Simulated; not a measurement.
# GaH4+ (singlet): the correlation ladder at distance Ga1–H2 = 4.097 Å, cc-pVDZ, part 2 of 2

Gaussian basis; cc-pVDZ, core rule «outside noble gas», up to 14 orbitals frozen.

## 8. CCSDT(Q) on UHF

in.yaml reads:

```yaml
crystal:
  periodic: [false, false, false]
  atoms:
    - {symbol: Ga, position_ang: [0.000000, -0.034963, -0.051912]}
    - {symbol: H, position_ang: [0.000000, 4.044111, -0.434749]}
    - {symbol: H, position_ang: [0.000000, 0.347559, 2.110172]}
    - {symbol: H, position_ang: [0.000000, -1.555636, -0.194633]}
    - {symbol: H, position_ang: [0.000000, -0.417485, 2.110172]}
basis:
  gaussian: {orbitals: cc-pVDZ}
total_charge: 1
magnetization: {spin_polarized: true, initial_magnetization: 0}
correlation: {method: ccsdt_q, electrons: outside_noble_gas}
```

On the command line:

```
$ dft run in.yaml --threads 1 --pin off --events-out ev --progress --plain --max-ram 2393MiB
```

Standard output (excerpt; [...] marks lines left out):

```text
Functional definition: HF
  name "HF"
  cite "Fock, Z. Phys. 61, 126 (1930) doi:10.1007/BF01340294"
  parent pbe
[...]
882 factors; integrals over basis functions are off by at most 2.3e-7 eV
[...]
mean field -52385.25865353 eV, -1925.1227475134 hartree, gradient 1.5e-6 eV, S^2 1.013677; 7 other end points of the search recorded, 0 dependent functions left out
determinant -52385.25865353 eV, -1925.1227475134 hartree, with singles and doubles -52387.38320040 eV, -1925.2008231709 hartree
determinant -52381.76345203 eV, -1924.9943012275 hartree, with singles and doubles -52383.88089214 eV, -1925.0721157163 hartree
determinant -52381.59801403 eV, -1924.9882214932 hartree, with singles and doubles -52386.51815012 eV, -1925.1690331595 hartree
14 core orbitals not correlated: weight in the atoms' cores, before any rotation towards them, 0.998 or more for the frozen orbitals, at most 0.001 for the correlated occupied ones
reference -52385.25865353 eV, -1925.1227475134 hartree; 3, 3 occupied and 30, 30 virtual orbitals, 882 factors
second order -1.54206384 eV of doubles, -0.00000000 eV of singles
cycle   1  -1.90838567 eV  change   -3.7e-1 eV  update   5.0e-2
[...]
cycle   8  -2.11973449 eV  change    2.7e-7 eV  update   1.8e-7
perturbative correction -0.00068978 eV, -0.0000253491 hartree
Total energy: -52387.37907780 eV, -1925.2006716682 hartree
```

Run time: 18 s. Hardware: 1 thread of Arm Neoverse V1, shared host.

From the report: ⟨S²⟩ of the determinant 1.014 (pure singlet: 0.00); correlation -2.1204 eV; T1 0.015; largest double amplitude 0.11. The determinant is far from a pure spin state, so its energy mixes those of several spin states (harmless only where they are near-degenerate, as at dissociation).

## 9. CASSCF and MRCISD+Q, 2 electrons in 2 orbitals

in.yaml: that of step 8 with these lines changed.

```diff
@@ -11,3 +11,2 @@
 total_charge: 1
-magnetization: {spin_polarized: true, initial_magnetization: 0}
-correlation: {method: ccsdt_q, electrons: outside_noble_gas}
+correlation: {method: fic_mrcisd_q, electrons: outside_noble_gas, active_space: {window: {electrons: 2, orbitals: 2}}}
```

The command is unchanged.

Standard output (excerpt; [...] marks lines left out):

```text
Functional definition: HF
  name "HF"
  cite "Fock, Z. Phys. 61, 126 (1930) doi:10.1007/BF01340294"
  parent pbe
[...]
492 factors; integrals over basis functions are off by at most 1.5e-3 eV
[...]
mean field -52381.59798996 eV, -1924.9882206088 hartree, gradient 9.1e-7 eV, S^2 0.000000; 2 other end points of the search recorded, 0 dependent functions left out; unrestricted orbitals would lower it
reference -52381.59798996 eV, -1924.9882206088 hartree; 17, 17 occupied and 30, 30 virtual orbitals, 492 factors
state -52385.17772043 eV, -1925.1197732771 hartree
contracted CI cycle   1: correlation 0.00000000 eV, 0.0000000000 hartree, residual 1.08e1 eV
contracted CI cycle   2: correlation -2.03251572 eV, -0.0746935749 hartree, residual 1.77e0 eV
contracted CI cycle   3: correlation -2.09866036 eV, -0.0771243457 hartree, residual 4.77e-1 eV
contracted CI cycle   4: correlation -2.10718345 eV, -0.0774375636 hartree, residual 2.35e-1 eV
contracted CI cycle   5: correlation -2.10856237 eV, -0.0774882377 hartree, residual 7.87e-2 eV
contracted CI cycle   6: correlation -2.10869543 eV, -0.0774931277 hartree, residual 2.62e-2 eV
contracted CI cycle   7: correlation -2.10871009 eV, -0.0774936664 hartree, residual 7.82e-3 eV
contracted CI cycle   8: correlation -2.10871151 eV, -0.0774937186 hartree, residual 2.88e-3 eV
contracted CI cycle   9: correlation -2.10871168 eV, -0.0774937250 hartree, residual 9.14e-4 eV
state -52385.17772043 eV, -1925.1197732771 hartree; corrected -52387.40746618 eV, -1925.2017149221 hartree
Total energy: -52387.40746618 eV, -1925.2017149221 hartree
```

Run time: 1.2 s. Hardware: 1 thread of Arm Neoverse V1, shared host.

From the report: 4 determinants; active occupations 1.14, 0.86.

## 10. CASSCF and NEVPT2, 2 electrons in 2 orbitals

in.yaml: that of step 9 with these lines changed.

```diff
@@ -11,2 +11,2 @@
 total_charge: 1
-correlation: {method: fic_mrcisd_q, electrons: outside_noble_gas, active_space: {window: {electrons: 2, orbitals: 2}}}
+correlation: {method: sc_nevpt2, electrons: outside_noble_gas, active_space: {window: {electrons: 2, orbitals: 2}}}
```

Same command.

Standard output:

```text
Functional definition: HF
  name "HF"
  cite "Fock, Z. Phys. 61, 126 (1930) doi:10.1007/BF01340294"
  parent pbe
  exchange = exact_x
  correlation = 0
492 factors; integrals over basis functions are off by at most 1.5e-3 eV
mean field evaluation 1: about -52378.9134 eV, gradient 1.1e1 eV
mean field evaluation 2: about -52378.9207 eV, gradient 1.1e1 eV
mean field evaluation 4: about -52381.3802 eV, gradient 5.2e0 eV
mean field evaluation 8: about -52381.5977 eV, gradient 2.1e-1 eV
mean field evaluation 16: about -52380.3478 eV, gradient 9.1e-2 eV
mean field -52381.59798996 eV, -1924.9882206088 hartree, gradient 9.1e-7 eV, S^2 0.000000; 2 other end points of the search recorded, 0 dependent functions left out; unrestricted orbitals would lower it
reference -52381.59798996 eV, -1924.9882206088 hartree; 17, 17 occupied and 30, 30 virtual orbitals, 492 factors
state -52385.17772043 eV, -1925.1197732771 hartree
state -52385.17772043 eV, -1925.1197732771 hartree; corrected -52386.78626372 eV, -1925.1788861525 hartree
Total energy: -52386.78626372 eV, -1925.1788861525 hartree
```

Run time: 1 s. Hardware: 1 thread of Arm Neoverse V1, shared host.

From the report: 4 determinants; active occupations 1.14, 0.86.

## 11. Full CI

in.yaml: that of step 10 with these lines changed.

```diff
@@ -11,2 +11,2 @@
 total_charge: 1
-correlation: {method: sc_nevpt2, electrons: outside_noble_gas, active_space: {window: {electrons: 2, orbitals: 2}}}
+correlation: {method: fci, electrons: outside_noble_gas}
```

Launched as before.

Standard output (excerpt; [...] marks lines left out):

```text
Functional definition: HF
  name "HF"
  cite "Fock, Z. Phys. 61, 126 (1930) doi:10.1007/BF01340294"
  parent pbe
[...]
882 factors; integrals over basis functions are off by at most 2.3e-7 eV
[...]
mean field -52381.59801403 eV, -1924.9882214932 hartree, gradient 1.2e-6 eV, S^2 0.000000; 2 other end points of the search recorded, 0 dependent functions left out; unrestricted orbitals would lower it
[...]
determinant -52381.59801403 eV, -1924.9882214932 hartree, with singles and doubles -52386.43392749 eV, -1925.1659380350 hartree
determinant -52380.34749301 eV, -1924.9422656932 hartree, with singles and doubles -52385.80426395 eV, -1925.1427983266 hartree
unrestricted determinant -52385.25865353 eV, -1925.1227475134 hartree, S^2 1.0137
14 core orbitals not correlated: weight in the atoms' cores, before any rotation towards them, 0.999 or more for the frozen orbitals, at most 0.001 for the correlated occupied ones
reference -52381.59801403 eV, -1924.9882214932 hartree; 3, 3 occupied and 30, 30 virtual orbitals, 882 factors
state -52387.37892365 eV, -1925.2006660034 hartree
Total energy: -52387.37892365 eV, -1925.2006660034 hartree
```

Wall time 65 s (1 thread of Arm Neoverse V1, shared host); peak memory 1.3 GiB.

From the report: 15,031,936 determinants, symmetry A'.

## 12. Natural occupations

Natural occupations of the FCI state about the gap (report; correlated orbitals 1 to 10): 1.963, 1.942, 1.132, 0.858, 0.026, 0.019, 0.017, 0.016, 0.005, 0.004. The count of effectively unpaired electrons, Σ n²(2 − n)², is 1.95; a single determinant of this spin has 0.

## 13. All levels against the top one

The yardstick is full CI for this spin, exact in this basis with these frozen cores. Rows without a time come out of other runs: HF, MP2 and CCSD of CCSD(T), CCSDT of CCSDT(Q), CASSCF and MRCISD of the multireference runs.

Differences are taken before rounding.

| method | energy from the lowest RHF (meV) | from FCI (meV) | time |
| --- | --- | --- | --- |
| RHF | 0.0 | +5780.9 |  |
| UHF | -3660.6 | +2120.4 |  |
| RMP2 | -3672.8 | +2108.1 |  |
| UMP2 | -5202.6 | +578.3 |  |
| CISD | -4815.4 | +965.6 | 0.84 s |
| RCCSD | -5547.3 | +233.7 |  |
| UCCSD | -5751.3 | +29.6 |  |
| RCCSD(T) | -5858.1 | -77.2 | 2 s |
| UCCSD(T) | -5770.8 | +10.1 | 4.2 s |
| BCCD(T) | -5837.2 | -56.2 | 2.4 s |
| RCCSDT | -5782.8 | -1.8 |  |
| UCCSDT | -5780.4 | +0.5 |  |
| RCCSDT(Q) | -5777.5 | +3.4 | 5.5 s |
| UCCSDT(Q) | -5781.1 | -0.2 | 18 s |
| CASSCF pair | -3579.7 | +2201.2 |  |
| NEVPT2 pair | -5188.3 | +592.7 | 1 s |
| MRCISD pair | -5688.4 | +92.5 |  |
| MRCISD+Q pair | -5809.5 | -28.5 | 1.2 s |
| FCI | -5780.9 | 0 | 65 s |

Among the levels timed on like hardware and quicker than the yardstick, those that no quicker one beats, quickest first: CISD (0.84 s, +965.6 meV); NEVPT2 pair (1 s, +592.7 meV); MRCISD+Q pair (1.2 s, -28.5 meV); UCCSD(T) (4.2 s, +10.1 meV); RCCSDT(Q) (5.5 s, +3.4 meV); UCCSDT(Q) (18 s, -0.2 meV).

The program flags RCCSD(T), BCCD(T), RCCSDT(Q) as in doubt (see the logs), so those rows may rest on another solution; read them beside their warnings.

## 14. Outcome

This closing draws on all 2 parts.

| quantity | value |
| --- | --- |
| FCI below the RHF energy | -5.7809 eV |
| RMP2 from FCI | +2108.1 meV |
| UMP2 from FCI | +578.3 meV |
| RCCSD from FCI | +233.7 meV |
| RCCSD(T) from FCI | -77.2 meV |
| UCCSD(T) from FCI | +10.1 meV |
| RCCSDT(Q) from FCI | +3.4 meV |
| UCCSDT(Q) from FCI | -0.2 meV |
| NEVPT2 pair from FCI | +592.7 meV |
| MRCISD+Q pair from FCI | -28.5 meV |
| levels within 1 kcal/mol (43 meV) | UCCSD, UCCSD(T), RCCSDT, UCCSDT, RCCSDT(Q), UCCSDT(Q), MRCISD+Q pair |
| T1 diagnostic | 0.100 |
| effectively unpaired electrons | 1.95 |

What this shows: RCCSD(T) misses by -77.2 meV, 1.3 % of the correlation energy. CCSD(T) misses by -77.2 meV on the restricted determinant and by +10.1 meV on the unrestricted one; the two need not hold the same state or core. RCCSD(T), BCCD(T), MRCISD+Q pair fall below full CI, which methods that aren't variational can do. With 1.9 effectively unpaired electrons against 0 the state is strongly multireference. Coupled cluster on one determinant still stays close here. Of the multireference levels listed MRCISD+Q pair comes nearest in total energy (-28.5 meV), which doesn't show that its space is the better one. These misses are within one basis, not against nature.

For cost: UCCSDT(Q) gets within 0.2 meV in 18 s, where FCI took 65 s; the quickest level in the cost chart, CISD, takes 0.84 s and misses by 965.6 meV.
